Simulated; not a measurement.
# Ga3Se: a frozen normal mode, part 2 of 2

Aim: for Ga3Se, trace the energy along mode 4.

DFT PBE+D3(BJ), scalar-relativistic, plane waves, PAW.

## 9. Point x = 0.350 Å

File input.yaml:

```yaml
crystal:
  lattice:
    - [4.3236103157, 0.0, 0.0]
    - [0.0, 4.3236103157, 0.0]
    - [0.0, 0.0, 8.6472206315]
  atoms:
    - { symbol: Ga, position: [0.0, 0.4893130987, 0.25] }
    - { symbol: Ga, position: [0.0, 0.4893130987, 0.75] }
    - { symbol: Ga, position: [0.5, -0.0703288346, 0.25] }
    - { symbol: Ga, position: [0.5, -0.0703288346, 0.75] }
    - { symbol: Ga, position: [0.5, 0.4893276151, 0.0] }
    - { symbol: Ga, position: [0.5, 0.4893276151, 0.5] }
    - { symbol: Se, position: [0.0, 0.0809508662, 0.0] }
    - { symbol: Se, position: [0.0, 0.0809508662, 0.5] }
basis:
  ecutwfc: 420
kpoints:
  mp_grid: { grid: [12, 12, 6] }
hamiltonian:
  xc: pbe
  dispersion: d3bj
scf:
  occupations: { method: gaussian, width: 0.15 }
output:
  forces: true
  stress: true
  eigenvalues: true
```

The run is started by

```console
dft run input.yaml --threads 2 --pin off --max-ram 5120MiB --backend cpu --events-out ev --progress --plain --runs-dir out
```

The program printed, shortened:

```text
Warning: RAYON_NUM_THREADS=2 ignored (pool sized by the plan → 2); use --threads N
[...]
Pseudopotentials: kind: paw
Pseudopotential: Ga, paw, valence charge 13, recommended cutoff 420 eV (normal), Ga.paw
Pseudopotential: Se, paw, valence charge 16, recommended cutoff 420 eV (normal), Se.paw
Functional definition: PBE
[...]
Crystal: 8 atoms, lattice volume = 161.648 Å³
Basis set: ecut = 420 eV, 3117 PW (Γ), exchange–correlation on 60×60×120 points (8 copies of the dense FFT grid, shifted against one another)
Bands: 66, of which v1, the nominal top of the filled ones, is band 55 counted from 1 (54 counted from 0)
Symmetry: 8 space group operations
Space group: Pmm2 (ITA 25), of the structure as read, at distance tolerance 5.4e-5 Å
k-points: 196 of 864 (time reversal used)
[...]
SCF converged after 8 iterations
Free energy (F): -33639.086782 eV
[...]
E sigma→0 (E₀):  -33639.067917 eV
Entropy (-TS):   -0.037730 eV (-4.716 meV/atom)
Fermi energy:    9.680055 eV
[...]
--- Forces (eV/Å), atoms counted from 1 ---
  atom   1  Ga     0.00000000     0.04826600    -0.00000000
  atom   2  Ga     0.00000000     0.04826600    -0.00000000
  atom   3  Ga     0.00000000     0.06682963    -0.00000000
  atom   4  Ga     0.00000000     0.06682963    -0.00000000
  atom   5  Ga     0.00000000     0.04816846    -0.00000000
  atom   6  Ga     0.00000000     0.04816846    -0.00000000
  atom   7  Se    -0.00000000    -0.16328256     0.00000000
  atom   8  Se     0.00000000    -0.16328256     0.00000000
[...]
--- Stress (GPa, compression-positive) ---
        1.136113      -0.000000       0.000000
        0.000000      -0.561812       0.000000
        0.000000       0.000000       1.136604
  P = ⅓ Tr σ = 0.5703 GPa (5.703 kbar)
--- Band table (eV; the first three rows and the last of 196) ---
[...]
```

It took 46 s on 2 threads of Intel Xeon 6975P-C (Granite Rapids), shared host; peak memory 1.5 GiB.

## 10. Point x = 0.250 Å

File input.yaml:

```yaml
crystal:
  lattice:
    - [4.3236103157, 0.0, 0.0]
    - [0.0, 4.3236103157, 0.0]
    - [0.0, 0.0, 8.6472206315]
  atoms:
    - { symbol: Ga, position: [0.0, 0.4923664991, 0.25] }
    - { symbol: Ga, position: [0.0, 0.4923664991, 0.75] }
    - { symbol: Ga, position: [0.5, -0.0502348819, 0.25] }
    - { symbol: Ga, position: [0.5, -0.0502348819, 0.75] }
    - { symbol: Ga, position: [0.5, 0.4923768679, 0.0] }
    - { symbol: Ga, position: [0.5, 0.4923768679, 0.5] }
    - { symbol: Se, position: [0.0, 0.0578220473, 0.0] }
    - { symbol: Se, position: [0.0, 0.0578220473, 0.5] }
basis:
  ecutwfc: 420
kpoints:
  mp_grid: { grid: [12, 12, 6] }
hamiltonian:
  xc: pbe
  dispersion: d3bj
scf:
  occupations: { method: gaussian, width: 0.15 }
output:
  forces: true
  stress: true
  eigenvalues: true
```

The run is started by

```console
dft run input.yaml --threads 2 --pin off --max-ram 5120MiB --backend cpu --events-out ev --progress --plain --runs-dir out
```

The program printed, shortened:

```text
[...]
SCF converged after 7 iterations
Free energy (F): -33639.116807 eV
[...]
E sigma→0 (E₀):  -33639.098650 eV
Entropy (-TS):   -0.036314 eV (-4.539 meV/atom)
Fermi energy:    9.680420 eV
[...]
--- Forces (eV/Å), atoms counted from 1 ---
  atom   1  Ga     0.00000000     0.01395665     0.00000000
  atom   2  Ga     0.00000000     0.01395665     0.00000000
  atom   3  Ga     0.00000000     0.02780865     0.00000000
  atom   4  Ga     0.00000000     0.02780865     0.00000000
  atom   5  Ga     0.00000000     0.01390008     0.00000000
  atom   6  Ga     0.00000000     0.01390008     0.00000000
  atom   7  Se     0.00000000    -0.05578282     0.00000000
  atom   8  Se     0.00000000    -0.05578282     0.00000000
[...]
--- Stress (GPa, compression-positive) ---
        0.670018       0.000000       0.000000
        0.000000      -0.436645       0.000000
        0.000000       0.000000       0.670218
  P = ⅓ Tr σ = 0.3012 GPa (3.012 kbar)
--- Band table (eV; the first three rows and the last of 196) ---
[...]
```

It took 43 s on 2 threads of Intel Xeon 6975P-C (Granite Rapids), shared host; peak memory 1.5 GiB.

## 11. At x = 0.150 Å

File input.yaml:

```yaml
crystal:
  lattice:
    - [4.3236103157, 0.0, 0.0]
    - [0.0, 4.3236103157, 0.0]
    - [0.0, 0.0, 8.6472206315]
  atoms:
    - { symbol: Ga, position: [0.0, 0.4954198994, 0.25] }
    - { symbol: Ga, position: [0.0, 0.4954198994, 0.75] }
    - { symbol: Ga, position: [0.5, -0.0301409291, 0.25] }
    - { symbol: Ga, position: [0.5, -0.0301409291, 0.75] }
    - { symbol: Ga, position: [0.5, 0.4954261207, 0.0] }
    - { symbol: Ga, position: [0.5, 0.4954261207, 0.5] }
    - { symbol: Se, position: [0.0, 0.0346932284, 0.0] }
    - { symbol: Se, position: [0.0, 0.0346932284, 0.5] }
basis:
  ecutwfc: 420
kpoints:
  mp_grid: { grid: [12, 12, 6] }
hamiltonian:
  xc: pbe
  dispersion: d3bj
scf:
  occupations: { method: gaussian, width: 0.15 }
output:
  forces: true
  stress: true
  eigenvalues: true
```

The run is started by

```console
dft run input.yaml --threads 2 --pin off --max-ram 5120MiB --backend cpu --events-out ev --progress --plain --runs-dir out
```

The program printed, shortened:

```text
Warning: RAYON_NUM_THREADS=2 ignored (pool sized by the plan → 2); use --threads N
[...]
[... 4 set-up lines as earlier in the session ...]
[...]
Crystal: 8 atoms, lattice volume = 161.648 Å³
Basis set: ecut = 420 eV, 3117 PW (Γ), exchange–correlation on 60×60×120 points (8 copies of the dense FFT grid, shifted against one another)
Bands: 66, of which v1, the nominal top of the filled ones, is band 55 counted from 1 (54 counted from 0)
[... 1 set-up line as earlier in the session ...]
Space group: P4mm (ITA 99), of the structure as read, at distance tolerance 5.4e-5 Å
k-points: 196 of 864 (time reversal used)
[...]
SCF converged after 7 iterations
Free energy (F): -33639.125668 eV
[...]
E sigma→0 (E₀):  -33639.107675 eV
Entropy (-TS):   -0.035985 eV (-4.498 meV/atom)
Fermi energy:    9.667093 eV
[...]
--- Forces (eV/Å), atoms counted from 1 ---
  atom   1  Ga     0.00000000     0.00341954     0.00000000
  atom   2  Ga     0.00000000     0.00341954     0.00000000
  atom   3  Ga     0.00000000     0.00614729    -0.00000000
  atom   4  Ga     0.00000000     0.00614729    -0.00000000
  atom   5  Ga     0.00000000     0.00339291     0.00000000
  atom   6  Ga     0.00000000     0.00339291     0.00000000
  atom   7  Se     0.00000000    -0.01303914    -0.00000000
  atom   8  Se     0.00000000    -0.01303914    -0.00000000
[...]
--- Stress (GPa, compression-positive) ---
        0.296395       0.000000       0.000000
        0.000000      -0.179501       0.000000
        0.000000       0.000000       0.296452
  P = ⅓ Tr σ = 0.1378 GPa (1.378 kbar)
--- Band table (eV; the first three rows and the last of 196) ---
[...]
```

It took 41 s on 2 threads of Intel Xeon 6975P-C (Granite Rapids), shared host; peak memory 1.5 GiB.

## 12. x = 0.050 Å

File input.yaml:

```yaml
crystal:
  lattice:
    - [4.3236103157, 0.0, 0.0]
    - [0.0, 4.3236103157, 0.0]
    - [0.0, 0.0, 8.6472206315]
  atoms:
    - { symbol: Ga, position: [0.0, 0.4984732998, 0.25] }
    - { symbol: Ga, position: [0.0, 0.4984732998, 0.75] }
    - { symbol: Ga, position: [0.5, -0.0100469764, 0.25] }
    - { symbol: Ga, position: [0.5, -0.0100469764, 0.75] }
    - { symbol: Ga, position: [0.5, 0.4984753736, 0.0] }
    - { symbol: Ga, position: [0.5, 0.4984753736, 0.5] }
    - { symbol: Se, position: [0.0, 0.0115644095, 0.0] }
    - { symbol: Se, position: [0.0, 0.0115644095, 0.5] }
basis:
  ecutwfc: 420
kpoints:
  mp_grid: { grid: [12, 12, 6] }
hamiltonian:
  xc: pbe
  dispersion: d3bj
scf:
  occupations: { method: gaussian, width: 0.15 }
output:
  forces: true
  stress: true
  eigenvalues: true
```

The run is started by

```console
dft run input.yaml --threads 2 --pin off --max-ram 5120MiB --backend cpu --events-out ev --progress --plain --runs-dir out
```

The program printed, shortened:

```text
Warning: RAYON_NUM_THREADS=2 ignored (pool sized by the plan → 2); use --threads N
[...]
[... 4 set-up lines as earlier in the session ...]
[...]
Crystal: 8 atoms, lattice volume = 161.648 Å³
Basis set: ecut = 420 eV, 3117 PW (Γ), exchange–correlation on 60×60×120 points (8 copies of the dense FFT grid, shifted against one another)
Bands: 66, of which v1, the nominal top of the filled ones, is band 55 counted from 1 (54 counted from 0)
[... 2 set-up lines as earlier in the session ...]
k-points: 196 of 864 (time reversal used)
[...]
SCF converged after 7 iterations
Free energy (F): -33639.127883 eV
[...]
E sigma→0 (E₀):  -33639.110293 eV
Entropy (-TS):   -0.035180 eV (-4.398 meV/atom)
Fermi energy:    9.655756 eV
[...]
--- Forces (eV/Å), atoms counted from 1 ---
  atom   1  Ga     0.00000000     0.00034164    -0.00000000
  atom   2  Ga     0.00000000     0.00034164    -0.00000000
  atom   3  Ga     0.00000000     0.00184034     0.00000000
  atom   4  Ga     0.00000000     0.00184034     0.00000000
  atom   5  Ga     0.00000000     0.00033360     0.00000000
  atom   6  Ga     0.00000000     0.00033360     0.00000000
  atom   7  Se    -0.00000000    -0.00253529     0.00000000
  atom   8  Se    -0.00000000    -0.00253529     0.00000000
[...]
--- Stress (GPa, compression-positive) ---
        0.071051       0.000000       0.000000
        0.000000       0.019094       0.000000
        0.000000       0.000000       0.071054
  P = ⅓ Tr σ = 0.0537 GPa (0.537 kbar)
--- Band table (eV; the first three rows and the last of 196) ---
[...]
```

Run time: 42 s. Hardware: 2 threads of Intel Xeon 6975P-C (Granite Rapids), shared host; peak memory 1.5 GiB.

## 13. The scan collected

Collected from the runs (energy zero: the undisturbed cell):

| x (Å) | ΔE (meV/cell) | force along the mode (eV/Å) | pressure (GPa) |
| --- | --- | --- | --- |
| -0.400 | 70.5 | 0.710 | 0.8 |
| -0.200 | 5.2 | 0.081 | 0.2 |
| 0.000 | 0.0 | 0.000 | 0.0 |
| 0.050 | 0.2 | -0.008 | 0.1 |
| 0.100 | 0.9 | -0.022 | 0.1 |
| 0.150 | 2.4 | -0.038 | 0.1 |
| 0.250 | 11.3 | -0.167 | 0.3 |
| 0.300 | 22.6 | -0.292 | 0.4 |
| 0.350 | 41.3 | -0.468 | 0.6 |

Not run, since symmetry makes them alike: 0.400 repeats -0.400, -0.300 repeats 0.300, 0.200 repeats -0.200, -0.100 repeats 0.100. Energy, pressure and gap are the same there.

## 14. Outcome

This closing draws on all 2 parts.

| quantity | value |
| --- | --- |
| harmonic wavenumber of the mode | 12 cm⁻¹ |
| the same from the force at an amplitude of 0.050 Å | 13 cm⁻¹ |
| step 6, run with dr2_threshold 1.0e-06, chi_scale 0.3 (against step 5) | 0.0 meV/atom |

The force at the smallest amplitude gives 13 cm⁻¹ against 12 cm⁻¹ from the phonon run, so the curve is close to a parabola there. No sampled point lies below the undisturbed cell. Spin polarisation is off in the runs that give these values; a magnetic solution could lie lower.
